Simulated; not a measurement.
**BGe (quartet): one geometry, many settings**

Aim: run BGe (quartet) at one geometry under a spread of methods and options, and see what each costs and gives.

Program: an electronic-structure code, Gaussian basis. Level of theory: the settings change from run to run. These are calculated values, not measurements.

17 further runs of the same task are left out: 6 that didn't finish, 11 set aside as unsound or not needed.

## (1) The geometry

The geometry is a PBE0/def2-TZVP stationary point (not a proven minimum) of the parent state, kept for this charge and spin. No spin-orbit coupling is included. The filled d shell of Ge may be among the frozen orbitals whatever the setting's name suggests; the logs give the count.

2 atoms, charge 0, spin multiplicity 4.

Atoms are counted from 1 here; the program's logs count them from 0.

Bond lengths: Ge1–B2 1.987 Å.

## (2) MP2 on UHF/def2-SVPD

The input, in.yaml:

```yaml
crystal:
  periodic: [false, false, false]
  atoms:
    - {symbol: Ge, position_ang: [0.000000, 0.000000, 0.000000]}
    - {symbol: B, position_ang: [0.000000, 0.000000, 1.987464]}
basis:
  gaussian: {orbitals: def2-SVPD}
magnetization: {spin_polarized: true, initial_magnetization: 3}
correlation: {method: mp2, electrons: valence}
accuracy: high
```

Started as:

```bash
> dft run in.yaml --threads 1 --pin off --events-out ev --progress --plain --max-ram 2393MiB
```

Output:

```text
Functional definition: HF
  name "HF"
  cite "Fock, Z. Phys. 61, 126 (1930) doi:10.1007/BF01340294"
  parent pbe
  exchange = exact_x
  correlation = 0
1000 factors; integrals over basis functions are off by at most 4.7e-9 eV
mean field evaluation 1: about -57133.2697 eV, gradient 4.8e0 eV
mean field evaluation 2: about -57133.2945 eV, gradient 4.9e0 eV
mean field evaluation 4: about -57133.8529 eV, gradient 1.3e0 eV
mean field evaluation 8: about -57134.0015 eV, gradient 4.1e-1 eV
mean field evaluation 16: about -57134.0186 eV, gradient 3.6e-6 eV
mean field evaluation 32: about -57133.8135 eV, gradient 1.6e0 eV
mean field -57134.01859778 eV, -2099.6364566398 hartree, gradient 9.6e-8 eV, S^2 3.756009; 6 other end points of the search recorded, 0 dependent functions left out
10 core orbitals not correlated: weight in the atoms' cores, before any rotation towards them, 1.000 or more for the frozen orbitals, at most 0.000 for the correlated occupied ones
reference -57134.01859778 eV, -2099.6364566398 hartree; 10, 7 occupied and 38, 41 virtual orbitals, 1000 factors
second order -6.60252510 eV of doubles, -0.00000000 eV of singles
Total energy: -57140.62112289 eV, -2099.8790949620 hartree
```

Run time: 2.5 s. Hardware: 1 thread of AMD EPYC 7R43, shared host.

From the report: ⟨S²⟩ of the determinant 3.756 (pure quartet: 3.75).

## (3) CISDT/cc-pVDZ

The input, in.yaml:

```yaml
crystal:
  periodic: [false, false, false]
  atoms:
    - {symbol: Ge, position_ang: [0.000000, 0.000000, 0.000000]}
    - {symbol: B, position_ang: [0.000000, 0.000000, 1.987464]}
basis:
  gaussian: {orbitals: cc-pVDZ}
magnetization: {spin_polarized: false, initial_magnetization: 3}
correlation: {active_space: {ras: {orbitals: [2, 3, 21], electrons: 7, max_holes: 3, max_particles: 3}, fixed_orbitals: true}}
output: {forces: true}
```

Launched as before.

Output (excerpt; [...] marks lines left out):

```text
Functional definition: HF
  name "HF"
  cite "Fock, Z. Phys. 61, 126 (1930) doi:10.1007/BF01340294"
  parent pbe
[...]
462 factors; integrals over basis functions are off by at most 9.6e-4 eV
[...]
mean field -57140.95256455 eV, -2099.8912752186 hartree, gradient 2.5e-6 eV, S^2 3.750000; 6 other end points of the search recorded, 0 dependent functions left out
reference -57140.95256455 eV, -2099.8912752186 hartree; 20, 17 occupied and 21, 24 virtual orbitals, 462 factors
state -57144.80614939 eV, -2100.0328918491 hartree
[...]
Total energy: -57144.80614939 eV, -2100.0328918491 hartree
Atom 0 at     0.000000     0.000000     0.000000 Å, force     0.000000    -0.000000    -0.507529 eV/Å
Atom 1 at     0.000000     0.000000     1.987464 Å, force    -0.000000     0.000000     0.507529 eV/Å
Dipole moment:     0.000000    -0.000000    -0.187384 e Å
```

Run time: 18 s. Hardware: 1 thread of AMD EPYC 7R43, shared host.

From the report: 96,465 determinants.

## (4) BCCD on UHF/cc-pVDZ

The input, in.yaml:

```yaml
crystal:
  periodic: [false, false, false]
  atoms:
    - {symbol: Ge, position_ang: [0.000000, 0.000000, 0.000000]}
    - {symbol: B, position_ang: [0.000000, 0.000000, 1.987464]}
basis:
  gaussian: {orbitals: cc-pVDZ}
magnetization: {spin_polarized: true, initial_magnetization: 3}
correlation: {method: bccd, electrons: outside_noble_gas, diis_vectors: 1}
accuracy: high
scf: {omitted_lower_state_checks: [cluster_reference]}
```

Launched as before.

Output (excerpt; [...] marks lines left out):

```text
Functional definition: HF
  name "HF"
  cite "Fock, Z. Phys. 61, 126 (1930) doi:10.1007/BF01340294"
  parent pbe
[...]
783 factors; integrals over basis functions are off by at most 4.4e-9 eV
[...]
mean field -57141.00133437 eV, -2099.8930674762 hartree, gradient 3.2e-8 eV, S^2 3.755432; 4 other end points of the search recorded, 0 dependent functions left out
15 core orbitals not correlated: weight in the atoms' cores, before any rotation towards them, 0.999 or more for the frozen orbitals, at most 0.000 for the correlated occupied ones
reference -57141.00133437 eV, -2099.8930674762 hartree; 5, 2 occupied and 21, 24 virtual orbitals, 783 factors
second order -2.88479079 eV of doubles, -0.00000000 eV of singles
cycle   1  -3.39805085 eV  change   -5.1e-1 eV  update   8.0e-2
[...]
cycle  62  -3.65741371 eV  change  -1.6e-10 eV  update  3.6e-10
Total energy: -57144.65874808 eV, -2100.0274749510 hartree
Checks for a lower state left out: cluster_reference
```

Wall time 3.1 s (1 thread of AMD EPYC 7R43, shared host).

From the report: ⟨S²⟩ of the determinant 3.755 (pure quartet: 3.75); correlation -3.6574 eV; largest double amplitude 0.09.

## (5) CCSD(T) on ROHF/cc-pVTZ

The input, in.yaml:

```yaml
crystal:
  periodic: [false, false, false]
  atoms:
    - {symbol: Ge, position_ang: [0.000000, 0.000000, 0.000000]}
    - {symbol: B, position_ang: [0.000000, 0.000000, 1.987464]}
basis:
  gaussian: {orbitals: cc-pVTZ}
magnetization: {spin_polarized: false, initial_magnetization: 3}
correlation: {method: ccsd_t, electrons: outside_noble_gas}
```

The command is unchanged.

Output (excerpt; [...] marks lines left out):

```text
Functional definition: HF
  name "HF"
  cite "Fock, Z. Phys. 61, 126 (1930) doi:10.1007/BF01340294"
  parent pbe
[...]
468 factors; integrals over basis functions are off by at most 1.3e-3 eV
[...]
mean field -57142.92700512 eV, -2099.9638345712 hartree, gradient 9.4e-6 eV, S^2 3.750000; 8 other end points of the search recorded, 0 dependent functions left out
[...]
determinant -57142.92700512 eV, -2099.9638345712 hartree, with singles and doubles -57147.22482630 eV, -2100.1217765863 hartree
determinant -57140.53264609 eV, -2099.8758434998 hartree, with singles and doubles -57144.35834874 eV, -2100.0164354791 hartree
determinant -57139.83035997 eV, -2099.8500349607 hartree, with singles and doubles -57144.40594858 eV, -2100.0181847407 hartree
determinant -57139.79500939 eV, -2099.8487358510 hartree, with singles and doubles -57144.38872634 eV, -2100.0175518353 hartree
15 core orbitals not correlated: weight in the atoms' cores, before any rotation towards them, 1.000 or more for the frozen orbitals, at most 0.000 for the correlated occupied ones
reference -57142.92700512 eV, -2099.9638345712 hartree; 5, 2 occupied and 53, 56 virtual orbitals, 468 factors
second order -3.52674751 eV of doubles, -0.03140705 eV of singles
cycle   1  -4.22626382 eV  change   -2.4e-1 eV  update   2.1e-2
[...]
cycle  10  -4.24715131 eV  change    3.3e-7 eV  update   4.5e-6
perturbative correction -0.26766397 eV, -0.0098364695 hartree
Total energy: -57147.44182040 eV, -2100.1297509725 hartree
```

Wall time 9.5 s (1 thread of AMD EPYC 7R43, shared host).

From the report: correlation -4.5148 eV; T1 0.043; largest double amplitude 0.09.

## (6) BCCD(T) on ROHF/cc-pVDZ

in.yaml: that of step 5 with these lines changed.

```diff
@@ -6,4 +6,4 @@
 basis:
-  gaussian: {orbitals: cc-pVTZ}
+  gaussian: {orbitals: cc-pVDZ}
 magnetization: {spin_polarized: false, initial_magnetization: 3}
-correlation: {method: ccsd_t, electrons: outside_noble_gas}
+correlation: {method: bccd_t, electrons: all}
```

Launched as before.

Output (excerpt; [...] marks lines left out):

```text
Functional definition: HF
  name "HF"
  cite "Fock, Z. Phys. 61, 126 (1930) doi:10.1007/BF01340294"
  parent pbe
[...]
462 factors; integrals over basis functions are off by at most 9.6e-4 eV
[...]
mean field -57140.95256455 eV, -2099.8912752186 hartree, gradient 2.5e-6 eV, S^2 3.750000; 9 other end points of the search recorded, 0 dependent functions left out
[...]
determinant -57140.95256455 eV, -2099.8912752186 hartree, with singles and doubles -57145.37733043 eV, -2100.0538823653 hartree
determinant -57138.53525673 eV, -2099.8024407944 hartree, with singles and doubles -57142.45978129 eV, -2099.9466644121 hartree
determinant -57137.85028274 eV, -2099.7772684646 hartree, with singles and doubles -57142.51653217 eV, -2099.9487499683 hartree
determinant -57137.78848556 eV, -2099.7749974604 hartree, with singles and doubles -57142.51383940 eV, -2099.9486510110 hartree
reference -57140.95256455 eV, -2099.8912752186 hartree; 20, 17 occupied and 21, 24 virtual orbitals, 462 factors
second order -3.67181795 eV of doubles, -0.03160413 eV of singles
cycle   1  -4.41873641 eV  change    6.0e-3 eV  update   1.8e-2
[...]
cycle   9  -4.41336687 eV  change    1.7e-5 eV  update   2.1e-5
perturbative correction -0.25074700 eV, -0.0092147822 hartree
Total energy: -57145.61667843 eV, -2100.0626782420 hartree
```

Wall time 12 s (1 thread of AMD EPYC 7R43, shared host).

From the report: correlation -4.6641 eV; largest double amplitude 0.09.

## (7) All runs side by side

Where basis and cores are those of an earlier FCI/cc-pVDZ run (-57144.9179 eV), and the state is the same kind, the miss against it is given.

| level | correlated | functions | energy (eV) | from FCI (meV) | time |
| --- | --- | --- | --- | --- | --- |
| MP2 on UHF/def2-SVPD | valence | 58 | -57140.6211 |  | 2.5 s |
| CISDT/cc-pVDZ | outside noble gas | 41 | -57144.8061 | 111.8 | 18 s |
| BCCD on UHF/cc-pVDZ | outside noble gas | 41 | -57144.6587 | 259.2 | 3.1 s |
| CCSD(T) on ROHF/cc-pVTZ | outside noble gas | 73 | -57147.4418 |  | 9.5 s |
| BCCD(T) on ROHF/cc-pVDZ | all | 41 | -57145.6167 |  | 12 s |

## (8) Summary of results

| quantity | value |
| --- | --- |
| runs | 5 |
| quickest | MP2 on UHF/def2-SVPD, 2.5 s |
| slowest | CISDT/cc-pVDZ, 18 s |

What this shows: Total energies in different bases, with other cores or another treatment of relativity can't be set against each other. CISDT/cc-pVDZ took 7 times as long as MP2 on UHF/def2-SVPD; the jobs differ in more than the method. Among the correlated runs with a miss given, it spans +112 to +259 meV.
